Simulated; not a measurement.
# HBr (singlet): correlated methods under varied settings at distance Br1–H2 = 4.718 Å

Aim: run HBr (singlet) at one geometry under a spread of methods and options, and see what each costs and gives.

Method: the settings change from run to run; program: unnamed code, Gaussian basis.

16 further runs of the same task are left out: 13 that didn't finish, 3 set aside as unsound or not needed.

## (1) What is computed

The geometry derives from a PBE0/def2-TZVP stationary point (not a proven minimum). One bond is set to the value named and the two fragments are kept rigid. No spin-orbit coupling is included. The filled d shell of Br may be among the frozen orbitals whatever the setting's name suggests; the logs give the count.

2 atoms, charge 0, spin multiplicity 1.

Atoms are counted from 1 here; the program's logs count them from 0.

No contacts short enough for the rule that draws bonds.

## (2) CCSDT on RHF/cc-pVDZ

Input file in.yaml:

```yaml
crystal:
  periodic: [false, false, false]
  atoms:
    - {symbol: Br, position_ang: [0.000000, 0.000000, 0.000000]}
    - {symbol: H, position_ang: [0.000000, 0.000000, 4.718000]}
basis:
  gaussian: {orbitals: cc-pVDZ}
magnetization: {spin_polarized: false}
correlation: {method: ccsdt, electrons: outside_noble_gas, diis_vectors: 1}
accuracy: high
scf: {lower_state_search: off}
```

The run is started by

```console
> dft run in.yaml --threads 1 --pin off --events-out ev --progress --plain --max-ram 2393MiB
```

Standard output (excerpt; [...] marks lines left out):

```text
Functional definition: HF
  name "HF"
  cite "Fock, Z. Phys. 61, 126 (1930) doi:10.1007/BF01340294"
  parent pbe
[...]
495 factors; integrals over basis functions are off by at most 4.6e-9 eV
[...]
mean field -70005.95195235 eV, -2572.6712825103 hartree, gradient 1.6e-8 eV, S^2 0.000000; 0 other end points of the search recorded, 0 dependent functions left out
14 core orbitals not correlated: weight in the atoms' cores, before any rotation towards them, 1.000 or more for the frozen orbitals, at most 0.000 for the correlated occupied ones
reference -70005.95195235 eV, -2572.6712825103 hartree; 4, 4 occupied and 14, 14 virtual orbitals, 495 factors
second order -7.35861034 eV of doubles, -0.00000000 eV of singles
cycle   1  -4.68267301 eV  change    -1.4e0 eV  update   1.6e-1
[...]
cycle  46  -8.26509044 eV  change   1.5e-10 eV  update  2.8e-11
WARN: these amplitudes may be one of several solutions (largest doubles amplitude 1.01, level shift 12.03 eV)
Total energy: -70014.21704279 eV, -2572.9750189817 hartree
Checks for a lower state left out: stability, starts, cluster_reference, orbital_swaps, neighbouring_geometries, increment
```

Wall time 1.2 s (1 thread of Arm Neoverse V1, shared host).

From the report: correlation -8.2651 eV; T1 0.070; largest double amplitude 1.01. The report flags that the cluster equations may have other roots.

## (3) CCSDT on RHF/cc-pVDZ

in.yaml, as its differences from that of step 2:

```diff
@@ -8,4 +8,3 @@
 magnetization: {spin_polarized: false}
-correlation: {method: ccsdt, electrons: outside_noble_gas, diis_vectors: 1}
-accuracy: high
-scf: {lower_state_search: off}
+correlation: {method: ccsdt, electrons: all}
+scf: {lower_state_search: full}
```

Launched as before.

Standard output (excerpt; [...] marks lines left out):

```text
Functional definition: HF
  name "HF"
  cite "Fock, Z. Phys. 61, 126 (1930) doi:10.1007/BF01340294"
  parent pbe
[...]
532 factors; integrals over basis functions are off by at most 2.3e-7 eV
[...]
mean field -70005.95195232 eV, -2572.6712825094 hartree, gradient 2.9e-6 eV, S^2 0.000000; 9 other end points of the search recorded, 0 dependent functions left out; unrestricted orbitals would lower it
determinant -70005.95195232 eV, -2572.6712825094 hartree, with singles and doubles -70013.19013835 eV, -2572.9372809395 hartree
determinant -70005.67357193 eV, -2572.6610522184 hartree, with singles and doubles -70013.06560361 eV, -2572.9327043725 hartree
determinant -70005.95195232 eV, -2572.6712825094 hartree, with singles and doubles -70014.18129167 eV, -2572.9737051524 hartree
determinant -70005.67357193 eV, -2572.6610522184 hartree, with singles and doubles -70014.16056090 eV, -2572.9729433105 hartree
[...]
unrestricted determinant -70011.29584689 eV, -2572.8676670125 hartree, S^2 1.0055
reference -70005.95195232 eV, -2572.6712825094 hartree; 18, 18 occupied and 14, 14 virtual orbitals, 532 factors
second order -7.90971485 eV of doubles, -0.00000000 eV of singles
cycle   1  -5.17028531 eV  change    -1.4e0 eV  update   1.6e-1
[...]
cycle  20  -8.75898683 eV  change   -4.3e-7 eV  update   1.6e-7
WARN: these amplitudes may be one of several solutions (largest doubles amplitude 1.01, level shift 12.03 eV)
Total energy: -70014.71093915 eV, -2572.9931693383 hartree
```

Wall time 20 s (1 thread of Arm Neoverse V1, shared host); peak memory 0.35 GiB.

From the report: correlation -8.7590 eV; T1 0.033; largest double amplitude 1.01. The report flags that the cluster equations may have other roots.

## (4) CCSD on UHF/def2-mTZVP

Input file in.yaml:

```yaml
crystal:
  periodic: [false, false, false]
  atoms:
    - {symbol: Br, position_ang: [0.000000, 0.000000, 0.000000]}
    - {symbol: H, position_ang: [0.000000, 0.000000, 4.718000]}
basis:
  gaussian: {orbitals: def2-mTZVP}
magnetization: {spin_polarized: true, initial_magnetization: 0}
correlation: {method: ccsd, electrons: outside_noble_gas}
```

Launched as before.

Standard output (excerpt; [...] marks lines left out):

```text
Functional definition: HF
  name "HF"
  cite "Fock, Z. Phys. 61, 126 (1930) doi:10.1007/BF01340294"
  parent pbe
[...]
356 factors; integrals over basis functions are off by at most 2.7e-4 eV
[...]
mean field -70012.04588937 eV, -2572.8952305652 hartree, gradient 2.2e-10 eV, S^2 1.006218; 15 other end points of the search recorded, 0 dependent functions left out
determinant -70012.04588937 eV, -2572.8952305652 hartree, with singles and doubles -70015.30888461 eV, -2573.0151434286 hartree
determinant -70012.04546160 eV, -2572.8952148451 hartree, with singles and doubles -70015.30854302 eV, -2573.0151308752 hartree
determinant -70012.04588937 eV, -2572.8952305652 hartree, with singles and doubles -70015.32110343 eV, -2573.0155924620 hartree
determinant -70012.04546160 eV, -2572.8952148451 hartree, with singles and doubles -70015.32066923 eV, -2573.0155765054 hartree
determinant -70006.79883815 eV, -2572.7024049895 hartree, with singles and doubles -70013.82990713 eV, -2572.9607920088 hartree
14 core orbitals not correlated: weight in the atoms' cores, before any rotation towards them, 1.000 or more for the frozen orbitals, at most 0.000 for the correlated occupied ones
reference -70012.04588937 eV, -2572.8952305652 hartree; 4, 4 occupied and 21, 21 virtual orbitals, 356 factors
second order -2.86502553 eV of doubles, -0.00000000 eV of singles
cycle   1  -3.27521346 eV  change    6.0e-7 eV  update   6.9e-6
Total energy: -70015.32110283 eV, -2573.0155924398 hartree
```

Wall time 4.1 s (1 thread of Arm Neoverse V1, shared host).

From the report: ⟨S²⟩ of the determinant 1.006 (pure singlet: 0.00); correlation -3.2752 eV; T1 0.005; largest double amplitude 0.05. The determinant is far from a pure spin state, so its energy mixes those of several spin states (harmless only where they are near-degenerate, as at dissociation).

## (5) CCSD on UHF/def2-mTZVP

in.yaml, as its differences from that of step 4:

```diff
@@ -8,2 +8,3 @@
 magnetization: {spin_polarized: true, initial_magnetization: 0}
-correlation: {method: ccsd, electrons: outside_noble_gas}
+correlation: {method: ccsd, electrons: valence}
+output: {forces: true}
```

Launched as before.

Standard output (excerpt; [...] marks lines left out):

```text
Functional definition: HF
  name "HF"
  cite "Fock, Z. Phys. 61, 126 (1930) doi:10.1007/BF01340294"
  parent pbe
[...]
356 factors; integrals over basis functions are off by at most 2.7e-4 eV
[...]
mean field -70012.04588937 eV, -2572.8952305652 hartree, gradient 2.2e-10 eV, S^2 1.006218; 15 other end points of the search recorded, 0 dependent functions left out
determinant -70012.04588937 eV, -2572.8952305652 hartree, with singles and doubles -70017.66066409 eV, -2573.1015697302 hartree
determinant -70012.04546160 eV, -2572.8952148451 hartree, with singles and doubles -70017.66024388 eV, -2573.1015542880 hartree
determinant -70012.04588937 eV, -2572.8952305652 hartree, with singles and doubles -70017.66063054 eV, -2573.1015684976 hartree
determinant -70012.04546160 eV, -2572.8952148451 hartree, with singles and doubles -70017.66019856 eV, -2573.1015526224 hartree
determinant -70006.79883815 eV, -2572.7024049895 hartree, with singles and doubles -70016.16032829 eV, -2573.0464334065 hartree
9 core orbitals not correlated: weight in the atoms' cores, before any rotation towards them, 1.000 or more for the frozen orbitals, at most 0.000 for the correlated occupied ones
reference -70012.04588937 eV, -2572.8952305652 hartree; 9, 9 occupied and 21, 21 virtual orbitals, 356 factors
second order -5.39875522 eV of doubles, -0.00000000 eV of singles
cycle   1  -5.61473568 eV  change    5.5e-6 eV  update   4.9e-6
[...]
cycle  16  -5.61473276 eV  change   -2.3e-9 eV  update   2.1e-9
[...]
the multipliers restart with 30 DIIS vectors
Total energy: -70017.66062213 eV, -2573.1015681883 hartree
Atom 0 at     0.000000     0.000000     0.000000 Å, force     0.000000    -0.000000     0.000913 eV/Å
Atom 1 at     0.000000     0.000000     4.718000 Å, force    -0.000000     0.000000    -0.000913 eV/Å
Dipole moment:     0.000000    -0.000000     0.000171 e Å
```

Wall time 21 s (1 thread of Arm Neoverse V1, shared host).

From the report: ⟨S²⟩ of the determinant 1.006 (pure singlet: 0.00); correlation -5.6147 eV; T1 0.005; largest double amplitude 0.05. The determinant is far from a pure spin state, so its energy mixes those of several spin states (harmless only where they are near-degenerate, as at dissociation).

## (6) The runs in one table

Where basis and cores are those of an earlier FCI/cc-pVDZ run (-70014.2290 eV), and the state is the same kind, the miss against it is given. † marks a result that the program doubts.

| level | correlated | functions | energy (eV) | from FCI (meV) | time |
| --- | --- | --- | --- | --- | --- |
| CCSDT on RHF/cc-pVDZ † | outside noble gas | 32 | -70014.2170 | 11.9 | 1.2 s |
| CCSDT on RHF/cc-pVDZ † | all | 32 | -70014.7109 |  | 20 s |
| CCSD on UHF/def2-mTZVP | outside noble gas | 39 | -70015.3211 |  | 4.1 s |
| CCSD on UHF/def2-mTZVP | valence | 39 | -70017.6606 |  | 21 s |

## (7) What came out

```
quantity                          value
    runs                              4
quickest  CCSDT on RHF/cc-pVDZ †, 1.2 s
 slowest   CCSD on UHF/def2-mTZVP, 21 s
```

In words: Total energies in different bases, with other cores or another treatment of relativity can't be set against each other. CCSD on UHF/def2-mTZVP took 17 times as long as CCSDT on RHF/cc-pVDZ †; the jobs differ in more than the method.
